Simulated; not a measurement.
# GaPO4 (gallium phosphate): the structure under pressure, part 4 of 4

The task, for GaPO4 (gallium phosphate): follow the structure under pressure.

DFT PBEsol, scalar-relativistic, plane waves, PAW. Earlier steps stand in the parts before.

## 5. Relaxing cell and atoms: 15 GPa

It takes the final geometry of step 4.

Contents of input.yaml:

```yaml
crystal:
  lattice:
    - [4.5520116112, 0.0, 0.0]
    - [-2.2760058056, 3.9421576936, 0.0]
    - [0.0, 0.0, 10.7750295143]
  atoms:
    - { symbol: Ga, position: [0.4372832253, 0.0, 0.3333333333] }
    - { symbol: Ga, position: [0.0, 0.4372832253, 0.6666666667] }
    - { symbol: Ga, position: [0.5627167747, 0.5627167747, 0.0] }
    - { symbol: P, position: [0.425705383, 0.0, 0.8333333333] }
    - { symbol: P, position: [0.0, 0.425705383, 0.1666666667] }
    - { symbol: P, position: [0.574294617, 0.574294617, 0.5] }
    - { symbol: O, position: [0.3984234492, 0.3558463139, 0.3851931075] }
    - { symbol: O, position: [0.6441536861, 0.0425771352, 0.7185264408] }
    - { symbol: O, position: [0.9574228648, 0.6015765508, 0.0518597741] }
    - { symbol: O, position: [0.3558463139, 0.3984234492, 0.6148068925] }
    - { symbol: O, position: [0.0425771352, 0.6441536861, 0.2814735592] }
    - { symbol: O, position: [0.6015765508, 0.9574228648, 0.9481402259] }
    - { symbol: O, position: [0.3732175217, 0.3011729018, 0.862034218] }
    - { symbol: O, position: [0.6988270982, 0.07204462, 0.1953675514] }
    - { symbol: O, position: [0.92795538, 0.6267824783, 0.5287008847] }
    - { symbol: O, position: [0.3011729018, 0.3732175217, 0.137965782] }
    - { symbol: O, position: [0.07204462, 0.6988270982, 0.8046324486] }
    - { symbol: O, position: [0.6267824783, 0.92795538, 0.4712991153] }
scf:
  occupations: { method: fixed }
output:
  forces: true
  stress: true
  eigenvalues: true
  write_density: true
  write_potential: true
  elf: true
  volumetric_format: npy
hamiltonian:
  xc: pbesol
kpoints:
  mp_grid: { grid: [4, 4, 2] }
basis:
  ecutwfc: 600
relax:
  f_tol: 0.004
  max_steps: 80
  cell: { stress_tol: 0.05, p_target: 15.0 }
```

Command:

```
dft run input.yaml --threads 8 --pin off --max-ram 16384MiB --backend cpu --events-out ev --progress --plain --runs-dir out
```

Standard output:

```text
Warning: RAYON_NUM_THREADS=8 ignored (pool sized by the plan → 8); use --threads N
Engine: dft, aarch64-unknown-linux-gnu
Pseudopotentials: kind: paw
Pseudopotential: Ga, paw, valence charge 13, recommended cutoff 420 eV (normal), Ga.paw
Pseudopotential: P, paw, valence charge 5, recommended cutoff 420 eV (normal), P.paw
Pseudopotential: O, paw, valence charge 6, recommended cutoff 420 eV (normal), O.paw
Functional definition: PBEsol
  exchange = pbesol_x
  correlation = pbesol_c
Crystal: 18 atoms, lattice volume = 193.355 Å³
Basis set: ecut = 600 eV, 6397 PW (Γ), exchange–correlation on 80×80×180 points (8 copies of the dense FFT grid, shifted against one another)
Bands: 81, of which v1, the nominal top of the filled ones, is band 63 counted from 1 (62 counted from 0)
Symmetry: 6 space group operations
Space group: P3121 (ITA 152), of the structure as read, at distance tolerance 5.8e-5 Å
k-points: 8 of 32 (time reversal used)
Non-local potential: Ga, projectors of the file, l = 0: 2, l = 1: 2, l = 2: 3, l = 3: 1
Non-local potential: P, projectors of the file, l = 0: 2, l = 1: 2, l = 2: 2
Non-local potential: O, projectors of the file, l = 0: 2, l = 1: 2, l = 2: 1
PAW form: soft (Blöchl's): semilocal exchange-correlation on the pseudo side does not see the compensation charge
PAW frozen core: Ga, regenerated for the run's functional, and the local potential with it (the file was generated under x = pbe(κ = 0.804, μ = 0.2195149727645171), c = pbe(β = 0.06672455060314922))
PAW frozen core: P, regenerated for the run's functional, and the local potential with it (the file was generated under x = pbe(κ = 0.804, μ = 0.2195149727645171), c = pbe(β = 0.06672455060314922))
PAW frozen core: O, regenerated for the run's functional, and the local potential with it (the file was generated under x = pbe(κ = 0.804, μ = 0.2195149727645171), c = pbe(β = 0.06672455060314922))
PAW one-centre angular grid: Ga, 590 points (default); XC on 64 Gauss nodes
PAW one-centre angular grid: P, 110 points (default); XC on 64 Gauss nodes
PAW one-centre angular grid: O, 110 points (default); XC on 64 Gauss nodes
Initial density: superposition of atomic densities (neutral atoms: chi_scale 0, normalization atom), corrected by the library's trained network
Initial wavefunctions: pseudopotential atomic-orbital guess
Functional: x = pbesol(κ = 0.804, μ = 0.12345679012345678), c = pbesol(β = 0.046)
SCF iter   1: F=—  HF=-20187.373012 eV  |F-HF|=—  |Δ(HF+E_count)|=         —  Δρ=1.38e-2  dr2=2.74e-1  ethr=1.77e-3  ⟨swp⟩=5.4  Hψ=2662  notcnv=0  defer=119
preconditioner: auto → Resta (q_TF=auto, 2.540 Å⁻¹)  ε∞=3.8  [insulator: Δε(μ)=4.735 eV  Ē_g=17.857 eV  n_scr=50 (ndim 8)  ℏωp=30.0 eV  f_vac=0.058  ε∞_Penn≈3.8]
SCF iter   2: F=—  HF=-20187.292723 eV  |F-HF|=—  |Δ(HF+E_count)|=   8.03e-2  Δρ=2.04e-3  dr2=4.66e-3  ethr=2.18e-4  ⟨swp⟩=2.8  Hψ=1020  notcnv=0  defer=128
SCF iter   3: F=—  HF=-20187.292752 eV  |F-HF|=—  |Δ(HF+E_count)|=   2.89e-5  Δρ=1.07e-3  dr2=1.49e-3  ethr=3.70e-6  ⟨swp⟩=2.9  Hψ=862  notcnv=0  defer=127
SCF iter   4: F=—  HF=-20187.293016 eV  |F-HF|=—  |Δ(HF+E_count)|=   2.65e-4  Δρ=1.69e-4  dr2=3.53e-5  ethr=1.18e-6  ⟨swp⟩=2.4  Hψ=897  notcnv=0  defer=127
SCF iter   5: F=—  HF=-20187.293149 eV  |F-HF|=—  |Δ(HF+E_count)|=   1.33e-4  Δρ=7.00e-5  dr2=7.39e-6  ethr=2.80e-8  ⟨swp⟩=2.0  Hψ=1054  notcnv=0  defer=126
SCF iter   6: F=—  HF=-20187.293151 eV  |F-HF|=—  |Δ(HF+E_count)|=   1.42e-6  Δρ=2.64e-5  dr2=1.05e-6  ethr=5.86e-9  ⟨swp⟩=2.0  Hψ=1026  notcnv=0  defer=126
SCF iter   7: F=-20187.293151 eV  HF=-20187.293151 eV  |F-HF|=5.14e-8  |Δ(HF+E_count)|=   4.12e-8  Δρ=6.61e-6  dr2=7.43e-8  ethr=7.94e-11  ⟨swp⟩=20.5  Hψ=6933  notcnv=0
SCF 1 converged in 7 iterations: F = -20187.293151 eV  dr2 = 7.43e-8
relax step   1: F+E_penalty+E_count = -20187.29315097 eV  Δ(F+E_penalty+E_count) = +0.000e0 eV  max|allowed force component| = 1.362e-3 eV/Å  Δτ_max = 0.0000 Å  P = +9.993 GPa  Ω = 193.355 Å³  (7 SCF iters, dr2 threshold 1.00e-7 eV, accepted)
[... from here on, the SCF cycles and remarks between the steps are left out ...]
relax step   2: F+E_penalty+E_count = -20186.72763138 eV  Δ(F+E_penalty+E_count) = +5.655e-1 eV  max|allowed force component| = 1.387e-1 eV/Å  Δτ_max = 0.0443 Å  P = +14.508 GPa  Ω = 185.702 Å³  energy of the carried Pulay correction = +1.537e-3 eV  (7 SCF iters, dr2 threshold 1.80e-6 eV, accepted)
relax step   3: F+E_penalty+E_count = -20186.49992299 eV  Δ(F+E_penalty+E_count) = +2.277e-1 eV  max|allowed force component| = 1.362e-1 eV/Å  Δτ_max = 0.0239 Å  P = +15.791 GPa  Ω = 183.034 Å³  energy of the carried Pulay correction = +2.086e-3 eV  (6 SCF iters, dr2 threshold 1.57e-6 eV, accepted)
relax step   4: F+E_penalty+E_count = -20186.28046419 eV  Δ(F+E_penalty+E_count) = +2.195e-1 eV  max|allowed force component| = 9.574e-1 eV/Å  Δτ_max = 0.0651 Å  P = +10.650 GPa  Ω = 182.138 Å³  energy of the carried Pulay correction = +2.277e-3 eV  (7 SCF iters, dr2 threshold 1.80e-6 eV, rejected (line search))
relax step   5: F+E_penalty+E_count = -20186.42783415 eV  Δ(F+E_penalty+E_count) = +7.209e-2 eV  max|allowed force component| = 4.446e-2 eV/Å  Δτ_max = 0.0199 Å  P = +15.068 GPa  Ω = 182.131 Å³  energy of the carried Pulay correction = +2.270e-3 eV  (11 SCF iters, accepted)
relax step   6: F+E_penalty+E_count = -20186.42640147 eV  Δ(F+E_penalty+E_count) = +1.433e-3 eV  max|allowed force component| = 3.886e-2 eV/Å  Δτ_max = 0.0078 Å  P = +15.004 GPa  Ω = 182.109 Å³  energy of the carried Pulay correction = +2.278e-3 eV  (6 SCF iters, dr2 threshold 1.24e-7 eV, accepted)
relax step   7: F+E_penalty+E_count = -20186.42796150 eV  Δ(F+E_penalty+E_count) = -1.560e-3 eV  max|allowed force component| = 4.551e-3 eV/Å  Δτ_max = 0.0013 Å  P = +15.003 GPa  Ω = 182.124 Å³  energy of the carried Pulay correction = +2.275e-3 eV  (5 SCF iters, dr2 threshold 9.44e-8 eV, accepted)
relax step   8: F+E_penalty+E_count = -20186.42775761 eV  Δ(F+E_penalty+E_count) = +2.039e-4 eV  max|allowed force component| = 3.660e-4 eV/Å  Δτ_max = 0.0001 Å  P = +15.001 GPa  Ω = 182.122 Å³  energy of the carried Pulay correction = +2.275e-3 eV  (5 SCF iters, dr2 threshold 1.29e-9 eV, accepted)
relax step   9: F+E_penalty+E_count = -20186.42574204 eV  Δ(F+E_penalty+E_count) = +2.016e-3 eV  max|allowed force component| = 3.869e-4 eV/Å  Δτ_max = 0.0000 Å  P = +14.995 GPa  Ω = 182.122 Å³  stress off target by 6.28e-3 GPa  SCF on the basis re-selected at this cell (its energy is not comparable with the rows above)  (5 SCF iters)
basis re-selected at this cell: Δ(F+E_penalty+E_count) = +2.016e-3 eV, ΔP = -0.006 GPa vs the last step (what re-selecting the basis moved, of the pressure what is left beyond the Pulay correction that the steps carried, after the strain that the cell walked since its last selection, with what the two solves' SCF thresholds leave and, on support functions, any second-order correction that the steps lacked; it is no measure of the basis error at this ecutwfc). The dense FFT grid was sized anew with the basis: this SCF ran on 36×36×90 points, the steps before it on 40×40×90, so part of this shift can come from that change (see relax.cell in the input reference). This SCF's stress stands 6.28e-3 GPa from its target on what of the cell is left free (relax.cell.stress_tol is 5.00e-2 GPa) and its largest allowed force component is 3.87e-4 eV/Å (relax.f_tol is 4.00e-3 eV/Å): within both
SCF converged after 5 iterations
Free energy (F): -20186.425742 eV
Harris-Foulkes:  -20186.425742 eV  (|F-HF|=6.91e-11)
Internal energy: -20186.425742 eV  (E = F + TS)
E sigma→0 (E₀):  -20186.425742 eV
Fermi energy:    6.264816 eV
--- Per-component energies (eV) ---
  E_band       = -271.831788
  E_kinetic    = 2723.677677
  E_local      = -10554.973575  (includes V_loc(G=0)·N_el)
  E_nonlocal   = 1981.932714
  E_hartree    = 4403.494022
  E_xc         = -1269.988960
  E_vxc        = -1488.672163  (∫ρ·V_xc dr)
  E_paw        = -9374.673125  (= ΣΔE_a)
  E_vpaw       = -1740.791985  (= ΣTr[D̂ρ^β])
  E_aug_tail   = 0.007436  (compensation charges beyond the density's cutoff)
  E_ewald      = -8099.052607
  E_core_change = 3.150677  (= ΣΔE_core)
  E_smearing   = -0.000000  (= −TS)
  E_closure    = -0.000000  (closes the sum)
  Σ components = -20186.425742   (vs F -20186.425742, Δ=0.00e0)
--- Forces (eV/Å), atoms counted from 1 ---
  atom   1  Ga    -0.00038694    -0.00000000     0.00000000
  atom   2  Ga     0.00019347    -0.00033510    -0.00000000
  atom   3  Ga     0.00019347     0.00033510     0.00000000
  atom   4  P      0.00026241    -0.00000000     0.00000000
  atom   5  P     -0.00013121     0.00022726    -0.00000000
  atom   6  P     -0.00013121    -0.00022726    -0.00000000
  atom   7  O     -0.00006748     0.00014822     0.00001422
  atom   8  O     -0.00009462    -0.00013255     0.00001422
  atom   9  O      0.00016211    -0.00001567     0.00001422
  atom  10  O      0.00016211     0.00001567    -0.00001422
  atom  11  O     -0.00006748    -0.00014822    -0.00001422
  atom  12  O     -0.00009462     0.00013255    -0.00001422
  atom  13  O     -0.00016052    -0.00012746    -0.00029067
  atom  14  O      0.00019065    -0.00007529    -0.00029067
  atom  15  O     -0.00003012     0.00020275    -0.00029067
  atom  16  O     -0.00003012    -0.00020275     0.00029067
  atom  17  O     -0.00016052     0.00012746     0.00029067
  atom  18  O      0.00019065     0.00007529     0.00029067
  max |Σ_I F_I| component: 1.64e-16 eV/Å
--- Stress (GPa, compression-positive) ---
       14.993721      -0.000000       0.000000
       -0.000000      14.993721       0.000000
        0.000000       0.000000      14.997174
  P = ⅓ Tr σ = 14.9949 GPa (149.949 kbar)
--- Band table (eV; the first three rows and the last of 8) ---
  k-point 0: bands = ["-14.7402", "-14.3536", "-14.3536", "-12.1239", "-12.1239", "-11.7846", "-11.7231", "-11.7231", "-11.6846", "-11.3971", "-11.3971", "-11.1859", "-6.3795", "-6.3795", "-6.2986", "-6.2986", "-6.2960", "-6.2597", "-6.2477", "-6.2477", "-6.1892", "-6.1892", "-6.1794", "-6.1345", "-6.1030", "-6.1030", "-6.0935", "-2.6715", "-1.8624", "-1.8624", "-0.1217", "-0.0987", "-0.0987", "0.6953", "0.6953", "0.7799", "1.0126", "1.0865", "1.0865", "2.6722", "2.6722", "2.8582", "3.1262", "3.1262", "3.7125", "3.7125", "3.8102", "3.9727", "4.1800", "4.1800", "4.2400", "4.3642", "4.7741", "4.7741", "5.3657", "5.3707", "5.3707", "5.4256", "5.4256", "5.4431", "5.7686", "6.0945", "6.0945", "11.1474", "12.9194", "12.9194", "14.5235", "14.5235", "15.5742", "15.5742", "15.6320", "16.5648", "16.5648", "16.7530", "16.8684", "16.8684", "17.3674", "17.4450", "17.7590", "18.1525", "18.1525"]
[... 3 lines left out ...]
--- Relaxed structure (8 steps of the walk, 7 accepted, 1 SCFs on fresh bases) ---
  F+E_penalty+E_count = -20186.42574204 eV   max|allowed force component| = 3.869e-4 eV/Å   (the final SCF, on the basis selected at the relaxed cell)
  cell:  # Å, volume = 182.1216 Å³
    - [4.441743150692278, 0.0, 0.0]
    - [-2.220871575346139, 3.846662405585045, 1.120403821890589e-32]
    - [0.0, 3.0623798404545803e-32, 10.659182473115672]
  atoms:
    - { symbol: Ga, position: [0.43072888886141314, 6.87569002023183e-20, 0.3333333333333333] }
    - { symbol: Ga, position: [-8.326672684688674e-17, 0.430728888861413, 0.6666666666666666] }
    - { symbol: Ga, position: [0.5692711111385871, 0.5692711111385871, -4.611829555204565e-21] }
    - { symbol: P, position: [0.4140529596532902, 6.875690020231828e-20, 0.8333333333333333] }
    - { symbol: P, position: [2.7755575615628914e-17, 0.41405295965329025, 0.16666666666666666] }
    - { symbol: P, position: [0.5859470403467097, 0.5859470403467097, 0.5] }
    - { symbol: O, position: [0.39632722343686755, 0.3675817185286902, 0.38423278111492565] }
    - { symbol: O, position: [0.6324182814713099, 0.02874550490817722, 0.717566114448259] }
    - { symbol: O, position: [0.971254495091823, 0.6036727765631327, 0.05089944778159226] }
    - { symbol: O, position: [0.36758171852869026, 0.39632722343686744, 0.6157672188850745] }
    - { symbol: O, position: [0.02874550490817729, 0.6324182814713099, 0.28243388555174115] }
    - { symbol: O, position: [0.6036727765631323, 0.9712544950918226, 0.9491005522184077] }
    - { symbol: O, position: [0.3574592136899147, 0.3070668634333637, 0.8607299966473135] }
    - { symbol: O, position: [0.6929331365666362, 0.050392350256550936, 0.19406332998064674] }
    - { symbol: O, position: [0.9496076497434489, 0.6425407863100853, 0.52739666331398] }
    - { symbol: O, position: [0.3070668634333637, 0.35745921368991457, 0.13927000335268658] }
    - { symbol: O, position: [0.05039235025655081, 0.6929331365666362, 0.8059366700193531] }
    - { symbol: O, position: [0.6425407863100854, 0.949607649743449, 0.4726033366860199] }
```

It took 33 s on 8 threads of Arm Neoverse V2, shared host; peak memory 1 GiB.

Step by step:

```
step  energy from step 1 (eV/cell)  largest force component (eV/Å)  pressure (GPa)  volume (Å³)
   1                        0.0000                          0.0014            9.99       193.36
   2                        0.5655                          0.1387           14.51       185.70
   3                        0.7932                          0.1362           15.79       183.03
   4                        1.0127                          0.9574           10.65       182.14
   5                        0.8653                          0.0445           15.07       182.13
   6                        0.8668                          0.0389           15.00       182.11
   7                        0.8652                          0.0046           15.00       182.12
   8                        0.8654                          0.0004           15.00       182.12
   9                        0.8674                          0.0004           14.99       182.12
```

Step 1 is the start. Step 9 repeats the geometry before it on a plane-wave basis chosen anew for that cell, so its energy need not be comparable with the rows above. Step 4 was tried and not accepted.

«Before» is this run's own start.

|  | before | after | change |
| --- | --- | --- | --- |
| a (Å) | 4.552 | 4.442 | -2.4 % |
| b (Å) | 4.552 | 4.442 | -2.4 % |
| c (Å) | 10.775 | 10.659 | -1.1 % |
| volume (Å³/atom) | 10.74 | 10.12 | -5.8 % |
| shortest distance (Å) | 1.536 | 1.533 | -0.2 % |
| space group (0.01 Å) | P3_121 | P3_121 | same |

The run keeps the 6 symmetry operations of the start, so it could not have lowered the symmetry.

Density in a lattice plane of the grid's cell (edges 4.44 and 10.66 Å, at 0.000 of the third edge), which holds Ga and P and O.

Ten even steps from ' ' (0.02 e/Å³) to '@' (27.93 e/Å³):
```
            ::..    
            ..      
                    
                    
            ....    
            ::..    
                    
                    
                    
            ....    
            ....    
                    
        @@++        
        ==::        
                    
            ..::    
                    
                    
                    
                    
```
Columns run along the first of these edges and rows up along the second, over one cell in 10 and 20 even steps from the bottom left corner. Atoms in the plane (fractional): Ga at (0.43, 0.33), P at (0.41, 0.83), O at (0.63, 0.72), O at (0.60, 0.95).

ELF in the same plane.

Ten even steps from ' ' (0.01) to '@' (0.86):
```
      ..**@@==%%@@::
  ..::--++@@%%@@##..
    ::..  ..++::    
  ..--::  ++##++::  
    ::::**@@##@@%%..
        **@@**@@%%::
        --%%@@%%==  
                    
          ==##%%++  
        ::@@@@%%@@--
        ::%%%%%%@@++
    ......::**%%##::
    ....    ....    
    ....    ::--::  
      ....==%%@@%%--
        ::%%%%##@@++
        ..%%@@@@%%::
          ..--==::  
          ::::..    
        ==@@@@@@**..
```
Columns run along the first of these edges and rows up along the second, over one cell in 10 and 20 even steps from the bottom left corner. Atoms in the plane (fractional): Ga at (0.43, 0.33), P at (0.41, 0.83), O at (0.63, 0.72), O at (0.60, 0.95).

Both are smooth fields of the valence electrons: close to the nuclei they are not physical.

Outside the cores ELF peaks at 0.88 beside O, off the lines to its neighbours, 0.6 Å from O; 0.85 on the O–P line, 0.7 Å from O; 0.84 on the P–O line, 0.8 Å from P.

## 6. Summary of results

This closing draws on all 4 parts.

```
step  volume (Å³/atom)  pressure (GPa)  energy above the lowest (meV/atom)  gap on the mesh (eV)  time
   2             12.95             0.0                                 0.0                  4.58  31 s
   3             11.61             5.0                                19.1                  4.76  27 s
   4             10.74            10.0                                58.6                  4.85  29 s
   5             10.12            15.0                               106.8                  4.88  33 s
```

```
            quantity                                                                        value
relaxed cell, step 2  a = 4.923 Å, b = 4.923 Å, c = 11.108 Å, α = 90.00°, β = 90.00°, γ = 120.00°
```

**Reading.** From 5 to 15 GPa the volume falls by 12.8 %, and the gap on the mesh goes from 4.76 eV to 4.88 eV. The space group stays P3_121, which the runs' symmetry holds.

The gaps are Kohn-Sham values of a semilocal functional, not quasiparticle or optical gaps. Such gaps usually fall short of the measured ones.
